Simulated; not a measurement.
# Al2C: what a guessed cell relaxes into, part 3 of 3

The task: take a trial cell of Al2C to zero force and stress.

DFT PBE, scalar-relativistic, plane waves, PAW.

### 6 Relaxation on the finer mesh

The end of the coarse run is made exact in the group found at a tolerance of 0.06 Å and reduced to its primitive cell.

Input file input.yaml:

```yaml
crystal:
  lattice:
    - [4.1278309689, 0.0, 0.0]
    - [-2.0639154844, 3.5748064816, 0.0]
    - [0.0, 0.0, 4.9979882543]
  atoms:
    - { symbol: Al, position: [0.3333333333, 0.6666666667, 0.75] }
    - { symbol: Al, position: [0.6666666667, 0.3333333333, 0.25] }
    - { symbol: Al, position: [0.0, 0.0, 0.5] }
    - { symbol: Al, position: [0.0, 0.0, 0.0] }
    - { symbol: C, position: [0.6666666667, 0.3333333333, 0.75] }
    - { symbol: C, position: [0.3333333333, 0.6666666667, 0.25] }
basis:
  ecutwfc: 420
kpoints:
  mp_grid: { grid: [12, 12, 8] }
hamiltonian:
  xc: pbe
scf:
  occupations: { method: gaussian, width: 0.1 }
output:
  forces: true
  stress: true
  eigenvalues: true
relax:
  adjacent_minimum: "off"
  f_tol: 0.01
  max_steps: 80
  cell: { stress_tol: 0.05 }
```

Run with:

```console
> dft run input.yaml --threads 1 --pin off --max-ram 2560MiB --backend cpu --events-out ev --progress --plain --runs-dir out
```

Log:

```text
Warning: RAYON_NUM_THREADS=1 ignored (pool sized by the plan → 1); use --threads N
Engine: dft, x86_64-unknown-linux-gnu
Pseudopotentials: kind: paw
Pseudopotential: Al, paw, valence charge 3, recommended cutoff 420 eV (normal), Al.paw
Pseudopotential: C, paw, valence charge 4, recommended cutoff 420 eV (normal), C.paw
Functional definition: PBE
  parameter kappa = 0.804
  parameter beta = 0.06672455060314922
  exchange = pbe_x(kappa = kappa, mu = beta*pi^2/3)
  correlation = pbe_c(beta = beta)
Crystal: 6 atoms, lattice volume = 73.751 Å³
Basis set: ecut = 420 eV, 1421 PW (Γ), exchange–correlation on 60×60×72 points (8 copies of the dense FFT grid, shifted against one another)
Bands: 16, of which v1, the nominal top of the filled ones, is band 10 counted from 1 (9 counted from 0)
Symmetry: 24 space group operations
Space group: P63/mmc (ITA 194), of the structure as read, at distance tolerance 4.2e-5 Å
k-points: 95 of 1152
Non-local potential: Al, projectors of the file, l = 0: 2, l = 1: 2, l = 2: 1
Non-local potential: C, projectors of the file, l = 0: 2, l = 1: 2, l = 2: 1
PAW form: soft (Blöchl's): semilocal exchange-correlation on the pseudo side does not see the compensation charge
PAW one-centre angular grid: Al, 110 points (default); XC on 64 Gauss nodes
PAW one-centre angular grid: C, 110 points (default); XC on 64 Gauss nodes
Initial density: superposition of atomic densities (neutral atoms: chi_scale 0, normalization atom), corrected by the library's trained network
Initial wavefunctions: pseudopotential atomic-orbital guess
Functional: x = pbe(κ = 0.804, μ = 0.2195149727645171), c = pbe(β = 0.06672455060314922)
SCF iter   1: F=—  HF=-2645.438001 eV  |F-HF|=—  |Δ(HF+E_count)|=         —  Δρ=3.19e-3  dr2=9.30e-3  ethr=1.77e-3  ⟨swp⟩=6.2  Hψ=8981  notcnv=0
preconditioner: auto → Kerker (q_TF=auto, 2.195 Å⁻¹)  [metal: Δε(μ)=0.017 eV  Ē_g=8.086 eV  σ=0.100 eV  W_gap=0.10  n_scr=20 (ndim 8)  ℏωp=19.3 eV  f_vac=0.000  D(μ)=2.22/eV (n_scr^D=20)]
SCF iter   2: F=—  HF=-2645.436697 eV  |F-HF|=—  |Δ(HF+E_count)|=   1.30e-3  Δρ=1.54e-3  dr2=1.40e-3  ethr=4.65e-5  ⟨swp⟩=1.5  Hψ=2646  notcnv=0
SCF iter   3: F=—  HF=-2645.436607 eV  |F-HF|=—  |Δ(HF+E_count)|=   8.98e-5  Δρ=6.24e-4  dr2=2.70e-4  ethr=6.98e-6  ⟨swp⟩=1.0  Hψ=1412  notcnv=0
SCF iter   4: F=—  HF=-2645.436577 eV  |F-HF|=—  |Δ(HF+E_count)|=   2.96e-5  Δρ=6.91e-5  dr2=2.60e-6  ethr=1.35e-6  ⟨swp⟩=2.2  Hψ=2163  notcnv=0
SCF iter   5: F=—  HF=-2645.436757 eV  |F-HF|=—  |Δ(HF+E_count)|=   1.80e-4  Δρ=1.03e-5  dr2=6.34e-8  ethr=5.00e-10  ⟨swp⟩=4.9  Hψ=7239  notcnv=0
SCF iter   6: F=-2645.436757 eV  HF=-2645.436757 eV  |F-HF|=6.35e-10  |Δ(HF+E_count)|=   1.53e-8  Δρ=1.65e-6  dr2=1.72e-9  ethr=3.17e-10  ⟨swp⟩=2.0  Hψ=5096  notcnv=0
SCF 1 converged in 6 iterations: F = -2645.436757 eV  dr2 = 1.72e-9
relax step   1: F+E_penalty+E_count = -2645.43675728 eV  Δ(F+E_penalty+E_count) = +0.000e0 eV  max|allowed force component| = 3.176e-16 eV/Å  Δτ_max = 0.0000 Å  P = -0.112 GPa  Ω = 73.751 Å³  (6 SCF iters, dr2 threshold 1.00e-7 eV, accepted)
Crystal: 6 atoms, lattice volume = 73.693 Å³
Initial density: handed on by an earlier stage of this run
Initial wavefunctions: those handed on with the density
iter 1 solved again at ethr=1.79e-8 eV; its pass at ethr=3.10e-3 eV (dr2=3.58e-6 eV) is discarded
SCF iter   1: F=—  HF=-2645.436672 eV  |F-HF|=—  |Δ(HF+E_count)|=         —  Δρ=6.40e-5  dr2=3.94e-6  ethr=1.79e-8  ⟨swp⟩=2.7  Hψ=9290  notcnv=0
preconditioner: auto → Kerker (q_TF=auto, 2.195 Å⁻¹)  [metal: Δε(μ)=0.008 eV  Ē_g=8.085 eV  σ=0.100 eV  W_gap=0.05  n_scr=20 (ndim 8)  ℏωp=19.3 eV  f_vac=0.000  D(μ)=2.28/eV (n_scr^D=20)]
SCF iter   2: F=—  HF=-2645.436851 eV  |F-HF|=—  |Δ(HF+E_count)|=   1.79e-4  Δρ=2.79e-5  dr2=6.51e-7  ethr=1.79e-8  ⟨swp⟩=2.4  Hψ=2462  notcnv=0
SCF iter   3: F=—  HF=-2645.436851 eV  |F-HF|=—  |Δ(HF+E_count)|=   2.74e-7  Δρ=1.05e-5  dr2=9.87e-8  ethr=3.25e-9  ⟨swp⟩=1.0  Hψ=1536  notcnv=0
SCF iter   4: F=-2645.436851 eV  HF=-2645.436851 eV  |F-HF|=8.03e-10  |Δ(HF+E_count)|=   3.32e-8  Δρ=1.55e-6  dr2=1.44e-9  ethr=3.38e-10  ⟨swp⟩=3.7  Hψ=3962  notcnv=0
SCF 2 converged in 4 iterations: F = -2645.436851 eV  dr2 = 1.44e-9
relax step   2: F+E_penalty+E_count = -2645.43685066 eV  Δ(F+E_penalty+E_count) = -9.338e-5 eV  max|allowed force component| = 1.974e-16 eV/Å  Δτ_max = 0.0000 Å  P = -0.024 GPa  Ω = 73.693 Å³  energy of the carried Pulay correction = +6.299e-5 eV  (4 SCF iters, dr2 threshold 6.76e-8 eV, accepted)
Crystal: 6 atoms, lattice volume = 73.667 Å³
iter 1 solved again at ethr=9.53e-9 eV; its pass at ethr=3.10e-3 eV (dr2=1.91e-6 eV) is discarded
SCF iter   1: F=—  HF=-2645.436713 eV  |F-HF|=—  |Δ(HF+E_count)|=         —  Δρ=5.31e-5  dr2=2.12e-6  ethr=9.53e-9  ⟨swp⟩=2.5  Hψ=9235  notcnv=0
preconditioner: auto → Kerker (q_TF=auto, 2.195 Å⁻¹)  [metal: Δε(μ)=0.009 eV  Ē_g=8.087 eV  σ=0.100 eV  W_gap=0.05  n_scr=20 (ndim 8)  ℏωp=19.3 eV  f_vac=0.000  D(μ)=2.28/eV (n_scr^D=20)]
SCF iter   2: F=—  HF=-2645.436893 eV  |F-HF|=—  |Δ(HF+E_count)|=   1.79e-4  Δρ=3.00e-5  dr2=6.63e-7  ethr=9.53e-9  ⟨swp⟩=2.1  Hψ=2326  notcnv=0
SCF iter   3: F=—  HF=-2645.436892 eV  |F-HF|=—  |Δ(HF+E_count)|=   2.17e-7  Δρ=5.89e-6  dr2=3.22e-8  ethr=3.32e-9  ⟨swp⟩=2.1  Hψ=2169  notcnv=0
SCF iter   4: F=-2645.436892 eV  HF=-2645.436892 eV  |F-HF|=3.36e-10  |Δ(HF+E_count)|=   7.62e-9  Δρ=1.40e-6  dr2=9.66e-10  ethr=7.37e-11  ⟨swp⟩=3.9  Hψ=4224  notcnv=0
SCF 3 converged in 4 iterations: F = -2645.436892 eV  dr2 = 9.66e-10
relax step   3: F+E_penalty+E_count = -2645.43689235 eV  Δ(F+E_penalty+E_count) = -4.169e-5 eV  max|allowed force component| = 6.137e-16 eV/Å  Δτ_max = 0.0000 Å  P = +0.013 GPa  Ω = 73.667 Å³  energy of the carried Pulay correction = +9.368e-5 eV  (4 SCF iters, dr2 threshold 1.47e-8 eV, accepted)
Initial wavefunctions: pseudopotential atomic-orbital guess (no wavefunctions were taken with the density)
iter 1 solved again at ethr=4.16e-8 eV; its pass at ethr=3.10e-3 eV (dr2=8.33e-6 eV) is discarded
SCF iter   1: F=—  HF=-2645.436636 eV  |F-HF|=—  |Δ(HF+E_count)|=         —  Δρ=4.18e-6  dr2=6.56e-9  ethr=4.16e-8  ⟨swp⟩=3.0  Hψ=12855  notcnv=0
SCF iter   2: F=—  HF=-2645.436815 eV  |F-HF|=—  |Δ(HF+E_count)|=   1.79e-4  Δρ=1.91e-6  dr2=8.31e-10  ethr=3.28e-11  ⟨swp⟩=2.3  Hψ=2630  notcnv=0
SCF iter   3: F=—  HF=-2645.436815 eV  |F-HF|=—  |Δ(HF+E_count)|=  8.25e-10  Δρ=1.16e-6  dr2=3.42e-10  ethr=4.15e-12  ⟨swp⟩=1.0  Hψ=1520  notcnv=0
SCF iter   4: F=-2645.436815 eV  HF=-2645.436815 eV  |F-HF|=1.82e-12  |Δ(HF+E_count)|=  4.28e-10  Δρ=1.01e-7  dr2=6.32e-12  ethr=1.00e-12  ⟨swp⟩=2.2  Hψ=5506  notcnv=0
SCF 4 converged in 4 iterations: F = -2645.436815 eV  dr2 = 6.32e-12
relax step   4: F+E_penalty+E_count = -2645.43681549 eV  Δ(F+E_penalty+E_count) = +7.687e-5 eV  max|allowed force component| = 7.463e-16 eV/Å  Δτ_max = 0.0000 Å  P = +0.011 GPa  Ω = 73.667 Å³  stress off target by 3.31e-2 GPa  SCF on the basis re-selected at this cell (its energy is not comparable with the rows above)  (4 SCF iters)
basis re-selected at this cell: Δ(F+E_penalty+E_count) = +7.687e-5 eV, ΔP = -0.002 GPa vs the last step (what re-selecting the basis moved, of the pressure what is left beyond the Pulay correction that the steps carried, after the strain that the cell walked since its last selection, with what the two solves' SCF thresholds leave and, on support functions, any second-order correction that the steps lacked; it is no measure of the basis error at this ecutwfc). This SCF's stress stands 3.31e-2 GPa from its target on what of the cell is left free (relax.cell.stress_tol is 5.00e-2 GPa) and its largest allowed force component is 7.46e-16 eV/Å (relax.f_tol is 1.00e-2 eV/Å): within both
SCF converged after 4 iterations
Free energy (F): -2645.436815 eV
Harris-Foulkes:  -2645.436815 eV  (|F-HF|=1.82e-12)
Internal energy: -2645.425416 eV  (E = F + TS)
E sigma→0 (E₀):  -2645.431116 eV
Entropy (-TS):   -0.011399 eV (-1.900 meV/atom)
Fermi energy:    9.319719 eV
--- Per-component energies (eV) ---
  E_band       = 75.559828
  E_kinetic    = 257.307432
  E_local      = -127.973201  (includes V_loc(G=0)·N_el)
  E_nonlocal   = 96.622465
  E_hartree    = 53.899486
  E_xc         = -254.040920
  E_vxc        = -233.571762  (∫ρ·V_xc dr)
  E_paw        = -2065.209833  (= ΣΔE_a)
  E_vpaw       = -24.624071  (= ΣTr[D̂ρ^β])
  E_aug_tail   = -0.000001  (compensation charges beyond the density's cutoff)
  E_ewald      = -606.030844
  E_smearing   = -0.011399  (= −TS)
  E_closure    = -0.000000  (closes the sum)
  Σ components = -2645.436815   (vs F -2645.436815, Δ=0.00e0)
--- Forces (eV/Å), atoms counted from 1 ---
  atom   1  Al     0.00000000     0.00000000    -0.00000000
  atom   2  Al    -0.00000000    -0.00000000     0.00000000
  atom   3  Al    -0.00000000     0.00000000     0.00000000
  atom   4  Al     0.00000000     0.00000000     0.00000000
  atom   5  C      0.00000000     0.00000000    -0.00000000
  atom   6  C     -0.00000000    -0.00000000     0.00000000
  max |Σ_I F_I| component: 3.70e-17 eV/Å
--- Stress (GPa, compression-positive) ---
        0.033123       0.000000      -0.000000
        0.000000       0.033123      -0.000000
       -0.000000      -0.000000      -0.033072
  P = ⅓ Tr σ = 0.0111 GPa (0.111 kbar)
--- Band table (eV; the first three rows and the last of 95) ---
  k-point 0: bands = ["-4.5532", "-0.9509", "2.2770", "5.6234", "5.6234", "5.8934", "6.1120", "6.4020", "6.4020", "8.6808", "9.6922", "9.6922", "11.6725", "11.6725", "12.3184", "13.0768"]
  k-point 1: bands = ["-4.4730", "-1.2642", "2.6136", "5.6811", "5.6811", "5.8405", "6.2596", "6.4318", "6.4318", "8.5432", "9.5180", "9.5180", "11.1358", "11.1358", "12.4279", "12.6216"]
  k-point 2: bands = ["-4.2341", "-1.9337", "3.3281", "5.6493", "5.8458", "5.8458", "6.4909", "6.4909", "6.6909", "8.2922", "9.1694", "9.1694", "10.2882", "10.2882", "11.7281", "13.3310"]
  k-point 94: bands = ["-1.5646", "-1.5646", "1.5824", "1.5824", "1.6697", "1.6697", "8.1352", "8.1352", "10.2341", "10.2341", "10.3576", "10.3576", "12.8712", "12.8712", "13.1287", "13.1287"]
--- Relaxed structure (3 steps of the walk, 3 accepted, 1 SCFs on fresh bases) ---
  F+E_penalty+E_count = -2645.43681549 eV   max|allowed force component| = 7.463e-16 eV/Å   (the final SCF, on the basis selected at the relaxed cell)
  cell:  # Å, volume = 73.6668 Å³
    - [4.1272070780618995, -2.886312238519817e-11, 4.581305481853687e-34]
    - [-2.0636035390059533, 3.574266176294982, -6.189774033934119e-34]
    - [5.5470563499345565e-34, -5.451417447349478e-34, 4.9937710034482405]
  atoms:
    - { symbol: Al, position: [0.3333333333333333, 0.6666666666666665, 0.7499999999999999] }
    - { symbol: Al, position: [0.6666666666666666, 0.33333333333333326, 0.24999999999999997] }
    - { symbol: Al, position: [2.4974778156094663e-34, 3.2923661584555046e-35, 0.49999999999999994] }
    - { symbol: Al, position: [-3.5651963801718897e-35, -1.6461830791297919e-34, 4.118046071574423e-84] }
    - { symbol: C, position: [0.6666666666666666, 0.33333333333333326, 0.7499999999999999] }
    - { symbol: C, position: [0.3333333333333333, 0.6666666666666665, 0.24999999999999997] }
```

It took 33 s on 1 thread of Intel Xeon at 2.70GHz, shared host; peak memory 0.42 GiB.

Step by step:

```csv
step,energy from step 1 (eV/cell),largest force component (eV/Å),pressure (GPa),volume (Å³)
1,0.0000,0.0000,-0.11,73.75
2,-0.0001,0.0000,-0.02,73.69
3,-0.0001,0.0000,0.01,73.67
4,-0.0001,0.0000,0.01,73.67
```

Step 1 is the start. Step 4 repeats the geometry before it on a plane-wave basis chosen anew for that cell, so its energy need not be comparable with the rows above.

|  | before | after | change |
| --- | --- | --- | --- |
| a (Å) | 4.128 | 4.127 | 0.0 % |
| b (Å) | 4.128 | 4.127 | 0.0 % |
| c (Å) | 4.998 | 4.994 | -0.1 % |
| volume (Å³/atom) | 12.29 | 12.28 | -0.1 % |
| shortest distance (Å) | 2.383 | 2.383 | 0.0 % |
| space group (0.01 Å) | P6_3/mmc | P6_3/mmc | same |

The run keeps the 24 symmetry operations of the start, so it could not have lowered the symmetry.

### 7 Variant: occupations.method tetrahedron_uncorrected, scf.algorithm density_mixing, width left out

Input file input.yaml:

```yaml
crystal:
  lattice:
    - [4.1272070781, 0.0, 0.0]
    - [-2.063603539, 3.5742661763, 0.0]
    - [0.0, 0.0, 4.9937710034]
  atoms:
    - { symbol: Al, position: [0.3333333333, 0.6666666667, 0.75] }
    - { symbol: Al, position: [0.6666666667, 0.3333333333, 0.25] }
    - { symbol: Al, position: [0.0, 0.0, 0.5] }
    - { symbol: Al, position: [0.0, 0.0, 0.0] }
    - { symbol: C, position: [0.6666666667, 0.3333333333, 0.75] }
    - { symbol: C, position: [0.3333333333, 0.6666666667, 0.25] }
basis:
  ecutwfc: 420
kpoints:
  mp_grid: { grid: [12, 12, 8] }
hamiltonian:
  xc: pbe
scf:
  occupations: { method: tetrahedron_uncorrected }
  algorithm: density_mixing
output:
  forces: true
  eigenvalues: true
  stress: true
```

Run with:

```console
> dft run input.yaml --threads 1 --pin off --max-ram 2560MiB --backend cpu --events-out ev --progress --plain --runs-dir out
```

Log, shortened:

```text
Warning: RAYON_NUM_THREADS=1 ignored (pool sized by the plan → 1); use --threads N
[...]
[... 4 set-up lines as earlier in the session ...]
[...]
Crystal: 6 atoms, lattice volume = 73.667 Å³
[...]
  atom   6  C      0.00000000    -0.00000000    -0.00000000
[...]
--- Stress (GPa, compression-positive) ---
       -0.118301       0.000000      -0.000000
       -0.000000      -0.118301      -0.000000
       -0.000000      -0.000000       0.468761
  P = ⅓ Tr σ = 0.0774 GPa (0.774 kbar)
--- Band table (eV; the first three rows and the last of 95) ---
  k-point 0: bands = ["-4.5515", "-0.9473", "2.2779", "5.6257", "5.6257", "5.8961", "6.1119", "6.4043", "6.4043", "8.6843", "9.6930", "9.6930", "11.6723", "11.6723", "12.3180", "13.0758"]
[...]
```

Wall time 8.6 s (1 thread of Intel Xeon at 2.70GHz, shared host); peak memory 0.4 GiB.

| run | ending | energy change | pressure (GPa) | gap (eV) | force (eV/Å) | cycles | time |
| --- | --- | --- | --- | --- | --- | --- | --- |
| step 6 | converged | 0 | 0.0 | 0.00 | 0.00 | - | 33 s |
| variant | converged | +6.6 meV/atom (σ→0) | 0.1 | 0.00 | 0.00 | 6 | 8.6 s |

Changing the smearing and solver moves the energy by +6.6 meV/atom (σ→0 values).

### 8 Results

The summary covers parts 1 to 3.

```
                              quantity                                                                       value
symmetry at the end (tolerance 0.05 Å)                                              space group P6_3/mmc (No. 194)
                     conventional cell  a = 4.127 Å, b = 4.127 Å, c = 4.994 Å, α = 90.00°, β = 90.00°, γ = 120.00°
                                volume                                                               12.28 Å³/atom
              energy over the elements                                                               +1.08 eV/atom
                       gap on the mesh                                                                none (metal)
```

The symmetry goes from space group P-3m1 (No. 164) to space group P6_3/mmc (No. 194), at nearly the size of the first guess. With a positive formation energy it can't be a ground state. No finished test with a distortion of lower symmetry is shown, so the end may be a saddle point. Other magnetic orders were not searched.
